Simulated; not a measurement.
**SrRh2As2 (SrAs2Rh2-type): exact exchange against the cheap answer**

How far do hybrid functionals move SrRh2As2 (SrAs2Rh2-type) from its cheap description, and at what price?

Method: DFT at several levels, plane waves, PAW.

1 further run of the same task is left out (set aside as unsound or not needed). Runs told in other sessions of the task aren't counted.

**1. The structure to begin with**

Symmetry: C2/m, No. 12, monoclinic system. The conventional cell has a = 5.755 Å, b = 5.757 Å, c = 6.679 Å, α = 90.00°, β = 115.27°, γ = 90.00°. Rh (site symmetry 2) is surrounded by 4 As at 2.47 Å. Sr (site symmetry 2/m) is surrounded by 8 As at 3.29 to 3.32 Å and 8 Rh at 3.64 to 3.65 Å.

Cell or atoms stand a little off a more symmetric structure (I4/mmm at a tolerance of 0.3 Å), so results at this geometry aren't those of that ideal crystal.

Structure file:

```
As Rh Sr
1.0
     2.87735   -2.87845   -0.00015
     2.87735    2.87845   -0.00015
    -2.85109    0.00000    6.03994
As Rh Sr
2 2 1
Direct
  0.36407 0.36407 0.73062
  0.63593 0.63593 0.26938
  0.74983 0.25017 0.50000
  0.25017 0.74983 0.50000
  0.00000 0.00000 0.00000
```

An earlier run on this cell at PBE gave 0.72 GPa at 20.009 Å³/atom (6×6×4 mesh), a metal on this mesh.

The cell stays fixed from here on.

Levels to run, all on a 6×6×4 mesh: PBE; HSE06 form (screening 0.15 Å⁻¹); HSE06; HSE06 form (screening 0.1 Å⁻¹); B3LYP. Hardware: 4 threads of Arm Neoverse V1, shared host.

**2. PBE**

input.yaml reads:

```yaml
crystal:
  lattice:
    - [2.8773467, -2.878452303, -0.0001542913]
    - [2.8773467, 2.878452303, -0.0001542913]
    - [-2.8510915465, 0.0, 6.0399447748]
  atoms:
    - { symbol: As, position: [0.3640726309, 0.3640726309, 0.7306222681] }
    - { symbol: As, position: [0.6359273691, 0.6359273691, 0.2693777319] }
    - { symbol: Rh, position: [0.7498342604, 0.2501657396, 0.5] }
    - { symbol: Rh, position: [0.2501657396, 0.7498342604, 0.5] }
    - { symbol: Sr, position: [0.0, 0.0, 0.0] }
basis:
  ecutwfc: 420
  ecutrho_ratio: 4
kpoints:
  mp_grid: { grid: [6, 6, 4] }
hamiltonian:
  xc: pbe
scf:
  occupations: { method: gaussian, width: 0.05 }
output:
  forces: true
  stress: true
  eigenvalues: true
  populations: true
  write_density: true
  write_potential: true
  elf: true
  volumetric_format: npy
```

Run with:

```console
dft run input.yaml --threads 4 --pin off --max-ram 8192MiB --backend cpu --events-out ev --progress --plain --runs-dir out
```

The runs that follow: HSE06 form (screening 0.15 Å⁻¹); HSE06; HSE06 form (screening 0.1 Å⁻¹); B3LYP.

Q: Predict the outcome of this session. Wanted: for each run, exact exchange; change of gap; pressure.

The runs gave:

| level | exact exchange | gap on the mesh (eV) | change of gap (eV) | pressure (GPa) | wall time | CPU time |
| --- | --- | --- | --- | --- | --- | --- |
| PBE | 0.00 | metal | 0 | 0.7 | 5.6 s | 22 s |
| HSE06 form (screening 0.15 Å⁻¹) | 0.25 | metal | 0 | -3.8 | 2.1 min | 7.6 min |
| HSE06 | 0.25 | metal | 0 | -3.6 | 2.1 min | 7.6 min |
| HSE06 form (screening 0.1 Å⁻¹) | 0.25 | metal | 0 | -3.9 | 2.1 min | 7.5 min |
| B3LYP | 0.20 | metal | 0 | 2.3 | 2.5 min | 9.1 min |

Changes count from PBE. Times are on 4 threads of Arm Neoverse V1, shared host; the hybrid runs also made densities of states.

Every hybrid shown leaves the cell metallic on this mesh. The pressure spans -3.9 to 2.3 GPa, negative where a level wants a smaller cell on this coarse mesh, whose own error is in all of them. «metal» means no gap on the mesh; bands that overlap can still move apart without opening one. The median run with exact exchange took 21 times the CPU time of the cheap one. Gaps are over this coarse mesh alone, and total energies of different levels can't be compared. The program warned that the SCF threshold is loose for the stress of this hybrid run. For a metal under a hybrid functional this mesh is coarse.
